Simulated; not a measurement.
**LiZr2Mo: what a guessed cell relaxes into**

Where does this trial cell of LiZr2Mo go when cell and atoms are let free?

Method: DFT PBE, scalar-relativistic, plane waves, PAW.

## Step 1: The structure to begin with

Symmetry: P-6m2, No. 187, hexagonal system. Conventional cell: a = 3.593 Å, b = 3.593 Å, c = 4.715 Å, α = 90.00°, β = 90.00°, γ = 120.00°. Li (site symmetry -6m2) is surrounded by 6 Zr at 2.39 Å. Around Zr (site symmetry 3m) lie 2 Zr at 2.33 to 2.39 Å and 3 Mo at 2.38 Å and 3 Li at 2.39 Å. Mo (site symmetry -6m2) is surrounded by 6 Zr at 2.38 Å.

Structure file:

```xyz
4
Lattice="3.5935 0.0000 0.0000 -1.7967 3.1120 0.0000 0.0000 0.0000 4.7152" Properties=species:S:1:pos:R:3 pbc="T T T"
Li    0.0000    2.0747    0.0000
Zr    0.0000    0.0000    3.5214
Zr    0.0000    0.0000    1.1938
Mo    1.7967    1.0373    2.3576
```

The cell is invented: species swapped into a database cell of Ni2SbTe (P-6m2, No. 187), with Zr on the Ni sites, Mo on the Sb sites and Li on the Te sites. Lengths come from tabulated atomic sizes and are only a guess.

## Step 2: A first look at the guess

File input.yaml:

```yaml
crystal:
  lattice:
    - [3.59346544, 0.0, 0.0]
    - [-1.79673272, 3.11203236, 0.0]
    - [0.0, 0.0, 4.71515708]
  atoms:
    - { symbol: Li, position: [0.33333333, 0.66666667, 0.0] }
    - { symbol: Zr, position: [0.0, 0.0, 0.74681759] }
    - { symbol: Zr, position: [0.0, 0.0, 0.25318241] }
    - { symbol: Mo, position: [0.66666667, 0.33333333, 0.5] }
basis:
  ecutwfc: 420
kpoints:
  mp_grid: { grid: [6, 6, 4] }
hamiltonian:
  xc: pbe
scf:
  occupations: { method: gaussian, width: 0.1 }
  lower_state_search: "off"
output:
  forces: true
  stress: true
  eigenvalues: true
```

The run is started by

```sh
> dft run input.yaml --threads 1 --pin off --max-ram 2048MiB --backend cpu --events-out ev --progress --plain --runs-dir out
```

What it wrote (excerpt; [...] marks lines left out):

```text
[...]
SCF converged after 6 iterations
Free energy (F): -13517.855097 eV
[...]
E sigma→0 (E₀):  -13517.851233 eV
Entropy (-TS):   -0.007729 eV (-1.932 meV/atom)
Fermi energy:    19.967298 eV
[...]
--- Forces (eV/Å), atoms counted from 1 ---
  atom   1  Li     0.00000000     0.00000000     0.00000000
  atom   2  Zr     0.00000000    -0.00000000     5.32915623
  atom   3  Zr    -0.00000000    -0.00000000    -5.32915623
  atom   4  Mo    -0.00000000     0.00000000     0.00000000
[...]
--- Stress (GPa, compression-positive) ---
       76.685976       0.000000       0.000000
        0.000000      76.685976       0.000000
        0.000000       0.000000     127.819209
  P = ⅓ Tr σ = 93.7304 GPa (937.304 kbar)
--- Band table (eV; the first three rows and the last of 21) ---
  k-point 0: bands = ["-40.5050", "-28.6877", "-27.6080", "-26.8113", "-15.1065", "-15.1065", "-14.6126", "-9.4034", "-6.5891", "-6.5891", "-5.9290", "-5.9290", "-3.9155", "14.2913", "15.4281", "15.4281", "16.0431", "16.9394", "16.9394", "18.6937", "18.9262", "18.9262", "19.1524", [...]
[...]
```

Run time: 2.7 s. Hardware: 1 thread of Arm Neoverse V1, shared host; peak memory 0.34 GiB.

The probe gives pressure 93.7 GPa, largest force 5.33 eV/Å, gap on this mesh none (metal). A guess like this is first relaxed loosely on the coarse mesh.

## Step 3: A loose first relaxation

Changes to input.yaml since step 2:

```diff
@@ -23 +23,6 @@
   eigenvalues: true
+relax:
+  adjacent_minimum: "off"
+  f_tol: 0.04
+  max_steps: 70
+  cell: { stress_tol: 0.4 }
```

The run is started by

```sh
> dft run input.yaml --threads 1 --pin off --max-ram 2048MiB --backend cpu --events-out ev --progress --plain --runs-dir out
```

What it wrote:

```text
Warning: RAYON_NUM_THREADS=1 ignored (pool sized by the plan → 1); use --threads N
Engine: dft, aarch64-unknown-linux-gnu
Pseudopotentials: kind: paw
Pseudopotential: Li, paw, valence charge 3, recommended cutoff 420 eV (normal), Li.paw
Pseudopotential: Zr, paw, valence charge 12, recommended cutoff 420 eV (normal), Zr.paw
Pseudopotential: Mo, paw, valence charge 14, recommended cutoff 420 eV (normal), Mo.paw
Functional definition: PBE
  parameter kappa = 0.804
  parameter beta = 0.06672455060314922
  exchange = pbe_x(kappa = kappa, mu = beta*pi^2/3)
  correlation = pbe_c(beta = beta)
Crystal: 4 atoms, lattice volume = 52.730 Å³
Basis set: ecut = 420 eV, 1011 PW (Γ), exchange–correlation on 50×50×64 points (8 copies of the dense FFT grid, shifted against one another)
Bands: 25, of which v1, the nominal top of the filled ones, is band 21 counted from 1 (20 counted from 0)
Symmetry: 12 space group operations
Space group: P-6m2 (ITA 187), of the structure as read, at distance tolerance 3.7e-5 Å
k-points: 21 of 144 (time reversal used)
Non-local potential: Li, projectors of the file, l = 0: 3, l = 1: 2, l = 2: 1
Non-local potential: Zr, projectors of the file, l = 0: 3, l = 1: 2, l = 2: 2, l = 3: 2
Non-local potential: Mo, projectors of the file, l = 0: 3, l = 1: 2, l = 2: 2, l = 3: 1
PAW form: soft (Blöchl's): semilocal exchange-correlation on the pseudo side does not see the compensation charge
PAW one-centre angular grid: Li, 110 points (default); XC on 64 Gauss nodes
PAW one-centre angular grid: Zr, 590 points (default); XC on 64 Gauss nodes
PAW one-centre angular grid: Mo, 590 points (default); XC on 64 Gauss nodes
Initial density: superposition of atomic densities (neutral atoms: chi_scale 0, normalization atom), corrected by the library's trained network
Initial wavefunctions: pseudopotential atomic-orbital guess
Functional: x = pbe(κ = 0.804, μ = 0.2195149727645171), c = pbe(β = 0.06672455060314922)
SCF iter   1: F=—  HF=-13517.871218 eV  |F-HF|=—  |Δ(HF+E_count)|=         —  Δρ=1.31e-2  dr2=1.01e-1  ethr=1.77e-3  ⟨swp⟩=5.0  Hψ=2084  notcnv=0
preconditioner: auto → Kerker (q_TF=auto, 2.616 Å⁻¹)  [metal: Δε(μ)=0.068 eV  Ē_g=4.259 eV  σ=0.100 eV  W_gap=0.35  n_scr=20 (ndim 8)  ℏωp=19.8 eV  f_vac=0.000  D(μ)=1.63/eV (n_scr^D=8)]
SCF iter   2: F=—  HF=-13517.861729 eV  |F-HF|=—  |Δ(HF+E_count)|=   9.49e-3  Δρ=7.27e-3  dr2=3.53e-2  ethr=2.46e-4  ⟨swp⟩=1.0  Hψ=693  notcnv=0
SCF iter   3: F=—  HF=-13517.855539 eV  |F-HF|=—  |Δ(HF+E_count)|=   6.19e-3  Δρ=1.22e-3  dr2=1.63e-3  ethr=8.62e-5  ⟨swp⟩=2.0  Hψ=672  notcnv=0
SCF iter   4: F=—  HF=-13517.855111 eV  |F-HF|=—  |Δ(HF+E_count)|=   4.28e-4  Δρ=2.73e-4  dr2=4.73e-5  ethr=3.97e-6  ⟨swp⟩=2.0  Hψ=680  notcnv=0
SCF iter   5: F=—  HF=-13517.855097 eV  |F-HF|=—  |Δ(HF+E_count)|=   1.34e-5  Δρ=5.93e-5  dr2=1.92e-6  ethr=1.15e-7  ⟨swp⟩=2.0  Hψ=681  notcnv=0
SCF iter   6: F=-13517.855097 eV  HF=-13517.855097 eV  |F-HF|=8.98e-9  |Δ(HF+E_count)|=   4.44e-8  Δρ=1.16e-5  dr2=5.34e-8  ethr=2.44e-10  ⟨swp⟩=4.4  Hψ=2332  notcnv=0
SCF 1 converged in 6 iterations: F = -13517.855097 eV  dr2 = 5.34e-8
relax step   1: F+E_penalty+E_count = -13517.85509715 eV  Δ(F+E_penalty+E_count) = +0.000e0 eV  max|allowed force component| = 5.329e0 eV/Å  Δτ_max = 0.0000 Å  P = +93.730 GPa  Ω = 52.730 Å³  (6 SCF iters, dr2 threshold 1.00e-7 eV, accepted)
[... from here on, the SCF cycles and remarks between the steps are left out ...]
relax step   2: F+E_penalty+E_count = -13521.07078503 eV  Δ(F+E_penalty+E_count) = -3.216e0 eV  max|allowed force component| = 2.184e0 eV/Å  Δτ_max = 0.0429 Å  P = +56.464 GPa  Ω = 58.581 Å³  energy of the carried Pulay correction = -2.908e-3 eV  (6 SCF iters, dr2 threshold 4.00e-7 eV, accepted)
relax step   3: F+E_penalty+E_count = -13522.81926292 eV  Δ(F+E_penalty+E_count) = -1.748e0 eV  max|allowed force component| = 5.175e-1 eV/Å  Δτ_max = 0.0235 Å  P = +35.114 GPa  Ω = 63.663 Å³  energy of the carried Pulay correction = -5.199e-3 eV  (6 SCF iters, dr2 threshold 4.00e-7 eV, accepted)
relax step   4: F+E_penalty+E_count = -13523.90162144 eV  Δ(F+E_penalty+E_count) = -1.082e0 eV  max|allowed force component| = 2.732e-1 eV/Å  Δτ_max = 0.0055 Å  P = +20.423 GPa  Ω = 68.931 Å³  energy of the carried Pulay correction = -7.374e-3 eV  (7 SCF iters, dr2 threshold 4.00e-7 eV, accepted)
relax step   5: F+E_penalty+E_count = -13524.56188247 eV  Δ(F+E_penalty+E_count) = -6.603e-1 eV  max|allowed force component| = 8.124e-1 eV/Å  Δτ_max = 0.0119 Å  P = +10.371 GPa  Ω = 74.272 Å³  energy of the carried Pulay correction = -9.398e-3 eV  (7 SCF iters, dr2 threshold 4.00e-7 eV, accepted)
relax step   6: F+E_penalty+E_count = -13524.96614009 eV  Δ(F+E_penalty+E_count) = -4.043e-1 eV  max|allowed force component| = 6.600e-2 eV/Å  Δτ_max = 0.0667 Å  P = +7.777 GPa  Ω = 77.283 Å³  energy of the carried Pulay correction = -1.047e-2 eV  (7 SCF iters, dr2 threshold 4.00e-7 eV, accepted)
relax step   7: F+E_penalty+E_count = -13525.19534148 eV  Δ(F+E_penalty+E_count) = -2.292e-1 eV  max|allowed force component| = 5.092e-2 eV/Å  Δτ_max = 0.0283 Å  P = +2.974 GPa  Ω = 80.978 Å³  energy of the carried Pulay correction = -1.172e-2 eV  (7 SCF iters, dr2 threshold 4.00e-7 eV, accepted)
relax step   8: F+E_penalty+E_count = -13525.28449202 eV  Δ(F+E_penalty+E_count) = -8.915e-2 eV  max|allowed force component| = 6.501e-2 eV/Å  Δτ_max = 0.0217 Å  P = -0.036 GPa  Ω = 82.855 Å³  energy of the carried Pulay correction = -1.233e-2 eV  (6 SCF iters, dr2 threshold 4.00e-7 eV, accepted)
relax step   9: F+E_penalty+E_count = -13525.29987170 eV  Δ(F+E_penalty+E_count) = -1.538e-2 eV  max|allowed force component| = 2.760e-2 eV/Å  Δτ_max = 0.0035 Å  P = -0.336 GPa  Ω = 82.180 Å³  energy of the carried Pulay correction = -1.211e-2 eV  (6 SCF iters, dr2 threshold 4.00e-7 eV, accepted)
relax step  10: F+E_penalty+E_count = -13525.30287497 eV  Δ(F+E_penalty+E_count) = -3.003e-3 eV  max|allowed force component| = 5.360e-3 eV/Å  Δτ_max = 0.0005 Å  P = -0.034 GPa  Ω = 81.502 Å³  energy of the carried Pulay correction = -1.189e-2 eV  (6 SCF iters, dr2 threshold 4.00e-7 eV, accepted)
relax step  11: F+E_penalty+E_count = -13525.61568327 eV  Δ(F+E_penalty+E_count) = -3.128e-1 eV  max|allowed force component| = 5.062e-3 eV/Å  Δτ_max = 0.0000 Å  P = +4.087 GPa  Ω = 81.502 Å³  stress off target by 1.02e1 GPa  SCF on the basis re-selected at this cell (its energy is not comparable with the rows above)  (7 SCF iters)
relax step  12: F+E_penalty+E_count = -13525.78105277 eV  Δ(F+E_penalty+E_count) = -1.654e-1 eV  max|allowed force component| = 1.223e-2 eV/Å  Δτ_max = 0.0177 Å  P = +3.087 GPa  Ω = 82.685 Å³  energy of the carried Pulay correction = -1.743e-4 eV  (6 SCF iters, dr2 threshold 4.00e-7 eV, accepted)
relax step  13: F+E_penalty+E_count = -13525.92874460 eV  Δ(F+E_penalty+E_count) = -1.477e-1 eV  max|allowed force component| = 7.511e-3 eV/Å  Δτ_max = 0.0175 Å  P = +2.005 GPa  Ω = 84.067 Å³  energy of the carried Pulay correction = -3.908e-4 eV  (6 SCF iters, dr2 threshold 4.00e-7 eV, accepted)
relax step  14: F+E_penalty+E_count = -13526.06833463 eV  Δ(F+E_penalty+E_count) = -1.396e-1 eV  max|allowed force component| = 3.245e-2 eV/Å  Δτ_max = 0.0113 Å  P = +1.522 GPa  Ω = 84.626 Å³  energy of the carried Pulay correction = -4.915e-4 eV  (6 SCF iters, dr2 threshold 4.00e-7 eV, accepted)
relax step  15: F+E_penalty+E_count = -13526.22012200 eV  Δ(F+E_penalty+E_count) = -1.518e-1 eV  max|allowed force component| = 1.073e-1 eV/Å  Δτ_max = 0.0050 Å  P = +1.025 GPa  Ω = 84.268 Å³  energy of the carried Pulay correction = -4.500e-4 eV  (6 SCF iters, dr2 threshold 4.00e-7 eV, accepted)
relax step  16: F+E_penalty+E_count = -13526.38191143 eV  Δ(F+E_penalty+E_count) = -1.618e-1 eV  max|allowed force component| = 1.436e-1 eV/Å  Δτ_max = 0.0126 Å  P = +2.219 GPa  Ω = 83.313 Å³  energy of the carried Pulay correction = -3.211e-4 eV  (6 SCF iters, dr2 threshold 4.00e-7 eV, accepted)
relax step  17: F+E_penalty+E_count = -13526.52014710 eV  Δ(F+E_penalty+E_count) = -1.382e-1 eV  max|allowed force component| = 3.650e-2 eV/Å  Δτ_max = 0.0195 Å  P = +0.677 GPa  Ω = 83.346 Å³  energy of the carried Pulay correction = -3.404e-4 eV  (7 SCF iters, dr2 threshold 4.00e-7 eV, accepted)
relax step  18: F+E_penalty+E_count = -13526.71740804 eV  Δ(F+E_penalty+E_count) = -1.973e-1 eV  max|allowed force component| = 3.248e-1 eV/Å  Δτ_max = 0.0132 Å  P = +1.956 GPa  Ω = 81.088 Å³  energy of the carried Pulay correction = -4.639e-5 eV  (7 SCF iters, dr2 threshold 4.00e-7 eV, accepted)
relax step  19: F+E_penalty+E_count = -13526.89307436 eV  Δ(F+E_penalty+E_count) = -1.757e-1 eV  max|allowed force component| = 4.092e-1 eV/Å  Δτ_max = 0.0444 Å  P = +1.786 GPa  Ω = 78.319 Å³  energy of the carried Pulay correction = +2.621e-4 eV  (8 SCF iters, dr2 threshold 4.00e-7 eV, accepted)
relax step  20: F+E_penalty+E_count = -13526.98091859 eV  Δ(F+E_penalty+E_count) = -8.784e-2 eV  max|allowed force component| = 6.235e-2 eV/Å  Δτ_max = 0.0369 Å  P = +2.291 GPa  Ω = 79.003 Å³  energy of the carried Pulay correction = +1.728e-4 eV  (8 SCF iters, dr2 threshold 4.00e-7 eV, accepted)
relax step  21: F+E_penalty+E_count = -13527.00006306 eV  Δ(F+E_penalty+E_count) = -1.914e-2 eV  max|allowed force component| = 2.054e-1 eV/Å  Δτ_max = 0.0094 Å  P = -0.892 GPa  Ω = 81.122 Å³  energy of the carried Pulay correction = -9.578e-5 eV  (6 SCF iters, dr2 threshold 4.00e-7 eV, accepted)
relax step  22: F+E_penalty+E_count = -13527.00366861 eV  Δ(F+E_penalty+E_count) = -3.606e-3 eV  max|allowed force component| = 6.621e-2 eV/Å  Δτ_max = 0.0090 Å  P = -0.199 GPa  Ω = 81.270 Å³  energy of the carried Pulay correction = -1.119e-4 eV  (6 SCF iters, dr2 threshold 4.00e-7 eV, accepted)
relax step  23: F+E_penalty+E_count = -13527.00465143 eV  Δ(F+E_penalty+E_count) = -9.828e-4 eV  max|allowed force component| = 5.487e-3 eV/Å  Δτ_max = 0.0040 Å  P = +0.014 GPa  Ω = 80.846 Å³  energy of the carried Pulay correction = -5.795e-5 eV  (6 SCF iters, dr2 threshold 2.74e-7 eV, accepted)
relax step  24: F+E_penalty+E_count = -13527.15366707 eV  Δ(F+E_penalty+E_count) = -1.490e-1 eV  max|allowed force component| = 4.048e-3 eV/Å  Δτ_max = 0.0000 Å  P = +2.055 GPa  Ω = 80.846 Å³  stress off target by 5.73e0 GPa  SCF on the basis re-selected at this cell (its energy is not comparable with the rows above)  (6 SCF iters)
relax step  25: F+E_penalty+E_count = -13527.21501680 eV  Δ(F+E_penalty+E_count) = -6.135e-2 eV  max|allowed force component| = 3.835e-2 eV/Å  Δτ_max = 0.0209 Å  P = +1.508 GPa  Ω = 82.227 Å³  energy of the carried Pulay correction = -1.872e-4 eV  (6 SCF iters, dr2 threshold 4.00e-7 eV, accepted)
relax step  26: F+E_penalty+E_count = -13527.24866080 eV  Δ(F+E_penalty+E_count) = -3.364e-2 eV  max|allowed force component| = 3.920e-3 eV/Å  Δτ_max = 0.0179 Å  P = +0.561 GPa  Ω = 83.931 Å³  energy of the carried Pulay correction = -4.129e-4 eV  (7 SCF iters, dr2 threshold 4.00e-7 eV, accepted)
relax step  27: F+E_penalty+E_count = -13527.26031877 eV  Δ(F+E_penalty+E_count) = -1.166e-2 eV  max|allowed force component| = 1.159e-2 eV/Å  Δτ_max = 0.0169 Å  P = +0.167 GPa  Ω = 85.231 Å³  energy of the carried Pulay correction = -5.827e-4 eV  (6 SCF iters, dr2 threshold 4.00e-7 eV, accepted)
relax step  28: F+E_penalty+E_count = -13527.26183436 eV  Δ(F+E_penalty+E_count) = -1.516e-3 eV  max|allowed force component| = 3.091e-3 eV/Å  Δτ_max = 0.0083 Å  P = +0.031 GPa  Ω = 85.852 Å³  energy of the carried Pulay correction = -6.627e-4 eV  (6 SCF iters, dr2 threshold 4.00e-7 eV, accepted)
relax step  29: F+E_penalty+E_count = -13527.26297377 eV  Δ(F+E_penalty+E_count) = -1.139e-3 eV  max|allowed force component| = 3.304e-3 eV/Å  Δτ_max = 0.0000 Å  P = +0.043 GPa  Ω = 85.852 Å³  stress off target by 1.19e-1 GPa  SCF on the basis re-selected at this cell (its energy is not comparable with the rows above)  (6 SCF iters)
basis re-selected at this cell: Δ(F+E_penalty+E_count) = -1.139e-3 eV, ΔP = +0.012 GPa vs the last step (what re-selecting the basis moved, of the pressure what is left beyond the Pulay correction that the steps carried, after the strain that the cell walked since its last selection, with what the two solves' SCF thresholds leave and, on support functions, any second-order correction that the steps lacked; it is no measure of the basis error at this ecutwfc). The dense FFT grid was sized anew with the basis: this SCF ran on 24×24×64 points, the steps before it on 24×24×60, so part of this shift can come from that change (see relax.cell in the input reference). This SCF's stress stands 1.19e-1 GPa from its target on what of the cell is left free (relax.cell.stress_tol is 4.00e-1 GPa) and its largest allowed force component is 3.30e-3 eV/Å (relax.f_tol is 4.00e-2 eV/Å): within both
SCF converged after 6 iterations
Free energy (F): -13527.262974 eV
Harris-Foulkes:  -13527.262974 eV  (|F-HF|=1.82e-11)
Internal energy: -13527.240860 eV  (E = F + TS)
E sigma→0 (E₀):  -13527.251917 eV
Entropy (-TS):   -0.022113 eV (-5.528 meV/atom)
Fermi energy:    11.223078 eV
--- Per-component energies (eV) ---
  E_band       = -493.234467
  E_kinetic    = 1129.291016
  E_local      = -4579.978947  (includes V_loc(G=0)·N_el)
  E_nonlocal   = 273.405352
  E_hartree    = 1812.840282
  E_xc         = -516.015187
  E_vxc        = -622.686650  (∫ρ·V_xc dr)
  E_paw        = -9131.424633  (= ΣΔE_a)
  E_vpaw       = -318.946258  (= ΣTr[D̂ρ^β])
  E_aug_tail   = 0.000115  (compensation charges beyond the density's cutoff)
  E_ewald      = -2515.358859
  E_smearing   = -0.022113  (= −TS)
  E_closure    = 0.000000  (closes the sum)
  Σ components = -13527.262974   (vs F -13527.262974, Δ=0.00e0)
--- Forces (eV/Å), atoms counted from 1 ---
  atom   1  Li    -0.00000000     0.00000000    -0.00000000
  atom   2  Zr    -0.00000000     0.00000000    -0.00330441
  atom   3  Zr    -0.00000000     0.00000000     0.00330441
  atom   4  Mo     0.00000000    -0.00000000     0.00000000
  max |Σ_I F_I| component: 4.63e-17 eV/Å
--- Stress (GPa, compression-positive) ---
        0.005119       0.000000       0.000000
        0.000000       0.005119      -0.000000
        0.000000      -0.000000       0.118693
  P = ⅓ Tr σ = 0.0430 GPa (0.430 kbar)
--- Band table (eV; the first three rows and the last of 21) ---
  k-point 0: bands = ["-48.8553", "-37.2492", "-37.2431", "-34.7859", "-22.9638", "-22.8691", "-22.8691", "-15.4204", "-15.3242", "-14.9259", "-14.9259", "-14.9208", "-14.9208", "6.0299", "7.6123", "7.7446", "9.1502", "10.5120", "10.5120", "10.7611", "10.7611", "11.2903", "12.6463", "12.6463", "13.1529"]
[... 3 lines left out ...]
--- Relaxed structure (26 steps of the walk, 26 accepted, 3 SCFs on fresh bases) ---
  F+E_penalty+E_count = -13527.26297377 eV   max|allowed force component| = 3.304e-3 eV/Å   (the final SCF, on the basis selected at the relaxed cell)
  cell:  # Å, volume = 85.8525 Å³
    - [3.2326265969773527, 4.921582577718466e-33, 0.0]
    - [-1.6163132984886763, 2.799536753931628, 0.0]
    - [0.0, 0.0, 9.486612805230504]
  atoms:
    - { symbol: Li, position: [0.3333333333333333, 0.6666666666666666, -2.7592773367003195e-19] }
    - { symbol: Zr, position: [-8.09967669940057e-34, 1.0572288272635815e-34, 0.7158432557044424] }
    - { symbol: Zr, position: [-1.2792599424233166e-33, 1.3408755857977124e-34, 0.28415674429555793] }
    - { symbol: Mo, position: [0.6666666666666666, 0.3333333333333333, 0.5000000000000001] }
```

Wall time 2 min (1 thread of Arm Neoverse V1, shared host); peak memory 0.36 GiB.

Step by step:

```
step  E - E(step 1) (eV/cell)  largest force component (eV/Å)  pressure (GPa)  volume (Å³)
   1                   0.0000                          5.3292           93.73        52.73
   2                  -3.2157                          2.1842           56.46        58.58
   3                  -4.9642                          0.5175           35.11        63.66
   4                  -6.0465                          0.2732           20.42        68.93
   5                  -6.7068                          0.8124           10.37        74.27
   6                  -7.1110                          0.0660            7.78        77.28
   7                  -7.3402                          0.0509            2.97        80.98
   8                  -7.4294                          0.0650           -0.04        82.85
   9                  -7.4448                          0.0276           -0.34        82.18
  10                  -7.4478                          0.0054           -0.03        81.50
  11                  -7.7606                          0.0051            4.09        81.50
  12                  -7.9260                          0.0122            3.09        82.69
  13                  -8.0736                          0.0075            2.01        84.07
  14                  -8.2132                          0.0324            1.52        84.63
  15                  -8.3650                          0.1073            1.02        84.27
  16                  -8.5268                          0.1436            2.22        83.31
  17                  -8.6650                          0.0365            0.68        83.35
  18                  -8.8623                          0.3248            1.96        81.09
  19                  -9.0380                          0.4092            1.79        78.32
  20                  -9.1258                          0.0624            2.29        79.00
  21                  -9.1450                          0.2054           -0.89        81.12
  22                  -9.1486                          0.0662           -0.20        81.27
  23                  -9.1496                          0.0055            0.01        80.85
  24                  -9.2986                          0.0040            2.06        80.85
  25                  -9.3599                          0.0384            1.51        82.23
  26                  -9.3936                          0.0039            0.56        83.93
  27                  -9.4052                          0.0116            0.17        85.23
  28                  -9.4067                          0.0031            0.03        85.85
  29                  -9.4079                          0.0033            0.04        85.85
```

Step 1 is the start. Steps 11, 24, 29 each repeat the geometry before them on a plane-wave basis chosen anew, so the energy can jump there without any move.

|  | before | after | change |
| --- | --- | --- | --- |
| a (Å) | 3.593 | 3.233 | -10.0 % |
| b (Å) | 3.593 | 3.233 | -10.0 % |
| c (Å) | 4.715 | 9.487 | +101.2 % |
| volume (Å³/atom) | 13.18 | 21.46 | +62.8 % |
| shortest distance (Å) | 2.328 | 2.771 | +19.0 % |
| space group (0.01 Å) | P-6m2 | P-6m2 | same |

The run keeps the 12 symmetry operations of the start, so it could not have lowered the symmetry.

(Continued in part 2 of 3.)
